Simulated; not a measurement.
# H on NbAs2 (001), part 4 of 4

Aim: for NbAs2, prepare the clean (001) slab, then find where and how strongly H adsorbs.

DFT PBE, scalar-relativistic, plane waves, PAW.

**6. Variant: xc_grid 3**

input.yaml

```yaml
crystal:
  lattice:
    - [3.4107075962, 0.0, 0.0]
    - [-1.7053537981, 4.7174039824, 0.0]
    - [0.0, 0.0, 32.318161977]
  atoms:
    - { symbol: As, position: [0.2979790106, 0.5592913545, 0.2630100068] }
    - { symbol: Nb, position: [0.7091408104, 0.3816149541, 0.3214768247] }
    - { symbol: As, position: [0.9939312298, 0.9511957929, 0.3403610544] }
    - { symbol: As, position: [0.2710947361, 0.5055228055, 0.3856590144] }
    - { symbol: Nb, position: [0.5558851555, 0.0751036443, 0.4045432442] }
    - { symbol: As, position: [0.9670469553, 0.8974272439, 0.4630100621] }
    - { symbol: As, position: [0.706753624, 0.3780270509, 0.4751588458] }
    - { symbol: Nb, position: [0.1159671606, 0.1983208765, 0.533774881] }
    - { symbol: As, position: [0.402646097, 0.7677514652, 0.5525149562] }
    - { symbol: As, position: [0.6700827916, 0.3210583576, 0.5980523068] }
    - { symbol: Nb, position: [0.951012733, 0.8906876174, 0.616612516] }
    - { symbol: As, position: [0.4049488031, 0.6826134683, 0.6721665727] }
    - { symbol: H, position: [0.7947415849, -0.0090142924, 0.6743527842] }
basis:
  ecutwfc: 420
  xc_grid: 3
kpoints:
  mp_grid: { grid: [9, 6, 1] }
hamiltonian:
  xc: pbe
scf:
  occupations: { method: gaussian, width: 0.1 }
output:
  forces: true
  eigenvalues: true
efield:
  axis: 3
  dipole_correction: true
  ramp_width: 0.04
```

On the command line:

```console
> dft run input.yaml --threads 4 --pin off --max-ram 10240MiB --backend cpu --events-out ev --progress --plain --runs-dir out
```

Output, cut to the lines that bear on the results:

```text
Warning: RAYON_NUM_THREADS=4 ignored (pool sized by the plan → 4); use --threads N
[...]
Pseudopotentials: kind: paw
Pseudopotential: As, paw, valence charge 15, recommended cutoff 420 eV (normal), As.paw
Pseudopotential: Nb, paw, valence charge 13, recommended cutoff 420 eV (normal), Nb.paw
Pseudopotential: H, paw, valence charge 1, recommended cutoff 420 eV (normal), H.paw
Functional definition: PBE
[...]
Crystal: 13 atoms, lattice volume = 519.989 Å³
[...]
  atom   1  As    -0.02963432    -0.08905797     0.60971236
  atom   2  Nb     0.03353715     0.20338701    -0.56563832
  atom   3  As     0.00303847    -0.19330586    -0.09786922
  atom   4  As    -0.01005210     0.07324366    -0.05594505
  atom   5  Nb     0.00867347     0.02108426     0.13058876
  atom   6  As    -0.01051939    -0.02877931    -0.02126728
  atom   7  As    -0.00039832     0.00005247    -0.00283995
  atom   8  Nb    -0.00266027     0.00230987    -0.00188446
[...]
--- Band table (eV; the first three rows and the last of 28) ---
[...]
```

Wall time 46 s (4 threads of Arm Neoverse V2, shared host); peak memory 2.1 GiB.

```tsv
run	ending	energy change	gap (eV)	force (eV/Å)	cycles	time
step 5	converged	0	0.00	0.62	-	23 min
variant	converged	0.0 meV/atom	0.00	0.62	10	46 s
```

Changing the numerical grids leaves the energy as it was (0.0 meV/atom).

**7. Adsorption of H: the sites compared**

The adsorption energy counts from the clean slab and the free H (-13.603 eV, from a separate run in a box, with its spin free); negative means bound. Places are fractions of a and b; there is one adsorbate per 16.1 Å². Heights count from the highest slab atom, and bonded means within 1.25 times the sum of covalent radii.

```csv
start,ends at,E_ads (eV),height (Å),shortest contact (Å),"Δφ, top (eV)",Δ dipole (e·Å)
"top (As) at (0.29, 0.54)","(0.48, 0.93), 1 bonded",-2.25,0.82,H–As 1.56,+0.14,-0.012
"hollow (nearest As) at (0.62, 0.21)","(0.79, 0.99), 2 bonded",-2.36,0.07,H–As 1.66,+0.19,-0.017
```

**8. Results**

What follows sums up all 4 parts.

| quantity | value |
| --- | --- |
| clean slab: work function | 4.83 eV (top face), 5.56 eV (bottom face) |
| clean slab: dipole along +c | 0.065 e·Å per cell |
| H: lowest end | E_ads -2.36 eV, from the hollow (nearest As) start, 2 bonded, 0.07 Å high |

The strongest binding of H is 2.36 eV, a strong chemical bond when counted from the free atom, not from the element's molecule or solid; the ends span 0.11 eV. On the way to the lowest end the anchoring atom slid 1.4 Å from where it was put. The surface itself gives way, with a slab atom moving 0.8 Å. It raises the work function by 0.19 eV, as a dipole layer with its negative end outwards does. The slab runs have no spin polarisation, while the free adsorbate has its spin; a moment that survived on the surface would lower E_ads. 
